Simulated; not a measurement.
**Re: response to strain**

Aim: deform Re (equal xx and yy strain of -1 %) and compute stress, forces and field gradients with LAPW, PAW and all-electron datasets made for the crystal.

Program: an electronic-structure code. Level of theory: DFT PBEsol, scalar-relativistic. These are calculated values, not measurements.

## 1. The system as given

Symmetry: P6_3/mmc, No. 194, hexagonal system. The conventional cell has a = 2.603 Å, b = 2.603 Å, c = 4.162 Å, α = 90.00°, β = 90.00°, γ = 120.00°. Re (site symmetry -6m2) has 12 Re at 2.57 to 2.60 Å as nearest neighbours.

Structure file:

```xyz
2
Lattice="2.6029 0.0000 0.0000 -1.3015 2.2542 0.0000 0.0000 0.0000 4.1620" Properties=species:S:1:pos:R:3 pbc="T T T"
Re    0.0000    1.5028    1.0405
Re    1.3015    0.7514    3.1215
```

Atoms are numbered in the order of the input: Re1, Re2.

## 2. The deformed structure

Space group P6_3/mmc before, P6_3/mmc after.

## 3. Full-potential LAPW

input.yaml reads:

```yaml
crystal:
  lattice:
    - [2.5768720617, 0.0, 0.0]
    - [-1.2884360308, 2.2316366677, 0.0]
    - [0.0, 0.0, 4.162]
  atoms:
    - { symbol: Re, position: [0.3333333333, 0.6666666667, 0.25] }
    - { symbol: Re, position: [0.6666666667, 0.3333333333, 0.75] }
kpoints:
  mp_grid: { grid: [18, 18, 10] }
  band_path:
    path:
      - [0.0, 0.0, 0.0]
      - [0.5, 0.0, 0.0]
      - [0.3333333333, 0.3333333333, 0.0]
      - [0.0, 0.0, 0.0]
      - [0.0, 0.0, 0.5]
      - [0.5, 0.0, 0.5]
      - [0.3333333333, 0.3333333333, 0.5]
      - [0.0, 0.0, 0.5]
      - [0.5, 0.0, 0.5]
    npoints: 5
scf:
  occupations: { method: fermi_dirac, width: 0.05 }
hamiltonian:
  xc: pbesol
  pseudopotentials: { kind: all_electron, lapw: { basis_error: 0.00025 } }
output:
  forces: true
  stress: true
  eigenvalues: true
```

On the command line:

```
$ dft run input.yaml --threads 1 --pin off --max-ram 3072MiB --backend cpu --events-out ev --progress --plain --runs-dir out
```

Log, shortened:

```text
LAPW: plane waves up to 10.118 Å⁻¹, error target 2.5e-4 eV per atom; small_component_spin mean_spin; Re in spheres of 1.279 Å, 45 of its electrons in bands, Dirac shells []
[...]
Pseudopotentials: kind: all_electron
Pseudopotential: Re, LAPW, valence charge 45, Koelling and Harmon's equation, gaussian nucleus
Functional definition: PBEsol
[...]
Crystal: 2 atoms, lattice volume = 23.934 Å³
Basis set: ecut = 390.0182604928573 eV, 391 PW (Γ), exchange–correlation at level 2
Bands: 54, of which v1, the nominal top of the filled ones, is band 45 counted from 1 (44 counted from 0)
Symmetry: 24 space group operations
Space group: P63/mmc (ITA 194), of the structure as read, at distance tolerance 2.9e-5 Å
k-points: 222 of 3240
[...]
SCF iter   1: F=—  HF=-908043.009797 eV  |F-HF|=—  |Δ(HF+E_count)|=         —  Δρ=3.06e-2  dr2=8.70e-2  ethr=9.61e-5  ⟨swp⟩=3.0  Hψ=74806  notcnv=0
[...]
SCF iter   8: F=-908042.732716 eV  HF=-908042.732716 eV  |F-HF|=1.82e-8  |Δ(HF+E_count)|=   1.98e-7  Δρ=1.58e-5  dr2=4.40e-8  ethr=1.01e-9  ⟨swp⟩=2.0  Hψ=35164  notcnv=0
[...]
NSCF: frozen V_eff on 41 k-points
SCF converged after 8 iterations
Free energy (F): -908042.732716 eV
[...]
E sigma→0 (E₀):  -908042.727404 eV
Entropy (-TS):   -0.010624 eV (-5.312 meV/atom)
Fermi energy:    38.538278 eV
[...]
--- Forces (eV/Å), atoms counted from 1 ---
  atom   1  Re     0.00000000    -0.00000000     0.00000000
  atom   2  Re    -0.00000000     0.00000000     0.00000000
[...]
--- Stress (GPa, compression-positive) ---
      116.079283      -0.000000       0.000000
       -0.000000     116.079283       0.000000
        0.000000       0.000000     116.246699
  P = ⅓ Tr σ = 116.1351 GPa (1161.351 kbar)
--- Band table (eV; the first three rows and the last of 222) ---
[...]
```

Wall time 2.1 min (1 thread of Arm Neoverse V2, shared host); peak memory 1.1 GiB.

In short: pressure 116.14 GPa; no gap.

## 4. Frozen-core PAW

input.yaml reads:

```yaml
crystal:
  lattice:
    - [2.5768720617, 0.0, 0.0]
    - [-1.2884360308, 2.2316366677, 0.0]
    - [0.0, 0.0, 4.162]
  atoms:
    - { symbol: Re, position: [0.3333333333, 0.6666666667, 0.25] }
    - { symbol: Re, position: [0.6666666667, 0.3333333333, 0.75] }
kpoints:
  mp_grid: { grid: [18, 18, 10] }
scf:
  occupations: { method: fermi_dirac, width: 0.05 }
hamiltonian:
  xc: pbesol
  pseudopotentials: { kind: paw }
output:
  forces: true
  stress: true
  eigenvalues: true
  efg: { contact_densities: true }
  write_density: true
  write_potential: true
  elf: true
  volumetric_format: npy
```

On the command line:

```
$ dft run input.yaml --threads 1 --pin off --max-ram 3072MiB --backend cpu --events-out ev --progress --plain --runs-dir out
```

Log, shortened:

```text
Re: output.efg is read without spin–orbit coupling, which moves field gradients at and beside such atoms by some per cent and up to a factor of two; PAW files take it under magnetization.noncollinear and magnetization.spin_orbit
[...]
Pseudopotentials: kind: paw
Pseudopotential: Re, paw, valence charge 15, recommended cutoff 420 eV (normal)
[... 1 set-up line as earlier in the session ...]
[...]
Crystal: 2 atoms, lattice volume = 23.934 Å³
Basis set: ecut = 420 eV, 463 PW (Γ), exchange–correlation on 36×36×60 points (8 copies of the dense FFT grid, shifted against one another)
Bands: 19, of which v1, the nominal top of the filled ones, is band 15 counted from 1 (14 counted from 0)
[... 2 set-up lines as earlier in the session ...]
k-points: 222 of 3240
[...]
  atom   2  Re    -0.00000000     0.00000000     0.00000000
[...]
--- Stress (GPa, compression-positive) ---
      116.509547      -0.000000       0.000000
       -0.000000     116.509547       0.000000
        0.000000       0.000000     116.697400
  P = ⅓ Tr σ = 116.5722 GPa (1165.722 kbar)
--- PAW observables at the nuclei: V_zz in 10²¹ V/m², potentials from the cell's mean, atoms counted from 1 ---
  atom   1  Re V_zz =    -7.305468   η = 0.0000   by run symmetry: allowed
            electrostatic potential = -15153.014711 V   contact ρ = 9531602.953269 e/Å³
  atom   2  Re V_zz =    -7.305468   η = 0.0000   by run symmetry: allowed
            electrostatic potential = -15153.014711 V   contact ρ = 9531602.953269 e/Å³
--- Band table (eV; the first three rows and the last of 222) ---
  k-point 0: bands = ["-49.5663", "-49.2602", "-12.8203", "-10.7319", "-10.7319", "-10.4010", "-10.4010", "-10.3632", "18.9548", "21.8714", "27.8809", "27.8809", "27.9137", "29.0394", "29.0394", "30.2743", "30.2743", "31.5232", "34.4860"]
[...]
```

Run time: 6.5 s. Hardware: 1 thread of Arm Neoverse V2, shared host; peak memory 0.4 GiB.

Result: pressure 116.57 GPa; no gap; Vzz Re1 -7.31 (η = 0.00) (10²¹ V/m²).

Density in a lattice plane of the grid's cell (edges 2.58 and 4.16 Å, at 0.333 of the third edge), which holds Re.

Ten even steps from ' ' (0.43 e/Å³) to '@' (6.92 e/Å³):
```
                ........    
            ..::--====--::..
          ..--++##%%%%**==::
..        ::==##@@@@@@@@**--
..        ::++%%@@@@@@@@##--
..        ::==##@@@@@@@@**--
          ..--++##%%%%**==::
            ..::======--::..
              ..........    
                            
                            
                            
  ........                  
....::::....                
..::::::::..                
....::::....                
  ........                  
                            
                            
                            
```
Columns run along the first of these edges and rows up along the second, over one cell in 14 and 20 even steps from the bottom left corner. Atoms in the plane (fractional): Re at (0.67, 0.75).

ELF in the same plane.

Ten even steps from '0' (0.24) to '9' (0.71):
```
12222101233210
01221025788741
11210269999984
21211489866997
31211489633797
21211489856897
11211268999984
01221125788741
12221111333210
21111211111111
10000122222222
00000123344321
12222112333210
24553211222100
35654211122100
24553211222100
12222112333210
00000123444321
10000123322332
22112211000012
```
Columns run along the first of these edges and rows up along the second, over one cell in 14 and 20 even steps from the bottom left corner. Atoms in the plane (fractional): Re at (0.67, 0.75).

Both are smooth fields of the valence electrons: close to the nuclei they are not physical.

The highest ELF values outside the cores: 0.47 between the atoms, 1.5 Å from Re.

## 5. Datasets made for this crystal

input.yaml: that of step 4 with these lines changed.

```diff
@@ -14,3 +14,3 @@
   xc: pbesol
-  pseudopotentials: { kind: paw }
+  pseudopotentials: { kind: all_electron, datasets: crystal }
 output:
@@ -20,5 +20 @@
   efg: { contact_densities: true }
-  write_density: true
-  write_potential: true
-  elf: true
-  volumetric_format: npy
```

On the command line:

```
$ dft run input.yaml --threads 1 --pin off --max-ram 3072MiB --backend cpu --events-out ev --progress --plain --runs-dir out
```

Log, shortened:

```text
[...]
band count auto-derived: 21 (N_el = 30.0; filled up to band 15; 19 by the electrons, moments and atoms)
Re: output.efg is read without spin–orbit coupling, which moves field gradients at and beside such atoms by some per cent and up to a factor of two; PAW files take it under magnetization.noncollinear and magnetization.spin_orbit
[...]
[... 1 set-up line as earlier in the session ...]
Pseudopotential: Re, paw, valence charge 29, recommended cutoff 320 eV (normal), Koelling and Harmon's equation, gaussian nucleus
[... 1 set-up line as earlier in the session ...]
[...]
Crystal: 2 atoms, lattice volume = 23.934 Å³
Basis set: ecut = 320 eV, 313 PW (Γ), exchange–correlation on 32×32×50 points (8 copies of the dense FFT grid, shifted against one another)
Bands: 21, of which v1, the nominal top of the filled ones, is band 15 counted from 1 (14 counted from 0)
[... 1 set-up line as earlier in the session ...]
[...]
--- Stress (GPa, compression-positive) ---
      116.082981      -0.000000       0.000000
       -0.000000     116.082981       0.000000
        0.000000       0.000000     116.249804
  P = ⅓ Tr σ = 116.1386 GPa (1161.386 kbar)
  It holds what live shells' own plane waves past their cutoff add
--- PAW observables at the nuclei: V_zz in 10²¹ V/m², potentials from the cell's mean, atoms counted from 1 ---
  atom   1  Re V_zz =    -7.141229   η = 0.0000   by run symmetry: allowed
            electrostatic potential = -15149.658491 V   contact ρ = 9526561.652707 e/Å³
  atom   2  Re V_zz =    -7.141229   η = 0.0000   by run symmetry: allowed
            electrostatic potential = -15149.658491 V   contact ρ = 9526561.652707 e/Å³
--- Band table (eV; the first three rows and the last of 222) ---
  k-point 0: bands = ["-41.2275", "-40.9223", "-4.4589", "-2.3810", "-2.3810", "-2.0462", "-2.0462", "-2.0083", "27.3457", "30.2672", "36.2718", "36.2718", "36.3048", "37.4286", "37.4286", "38.6627", "38.6627", "39.9138", "42.8696"]
[...]
```

Wall time 56 s (1 thread of Arm Neoverse V2, shared host); peak memory 1.3 GiB.

In short: pressure 116.14 GPa; no gap; Vzz Re1 -7.14 (η = 0.00) (10²¹ V/m²).

## 6. Side by side

Stress (GPa, compression positive):

```
          method      xx      yy      zz    yz    xz    xy
            LAPW  116.08  116.08  116.25  0.00  0.00  0.00
             PAW  116.51  116.51  116.70  0.00  0.00  0.00
crystal datasets  116.08  116.08  116.25  0.00  0.00  0.00
```

| method | pressure (GPa) | Vzz Re1 (10²¹ V/m²) | SCF cycles, all passes |
| --- | --- | --- | --- |
| LAPW | 116.14 | – | 8 |
| PAW | 116.57 | -7.31 | 6 |
| crystal datasets | 116.14 | -7.14 | 8 |

## 7. Results

```
                                 quantity                                                 value
                                 pressure  LAPW 116.14, PAW 116.57, crystal datasets 116.14 GPa
largest shear or deviatoric stress (LAPW)                                              0.11 GPa
```

The largest part of the stress beyond the pressure is 0.11 GPa in size, in the zz component; the atoms are carried along and not relaxed. No run of the undeformed cell stands beside it, so the pressure holds what the given cell had before the change. PAW: stress within 0.45 GPa of LAPW. Crystal datasets: stress within 0.01 GPa of LAPW. Spin-orbit coupling is left out, though the cell holds Re; in elements this heavy it can shift bands and gaps by tenths of an eV.
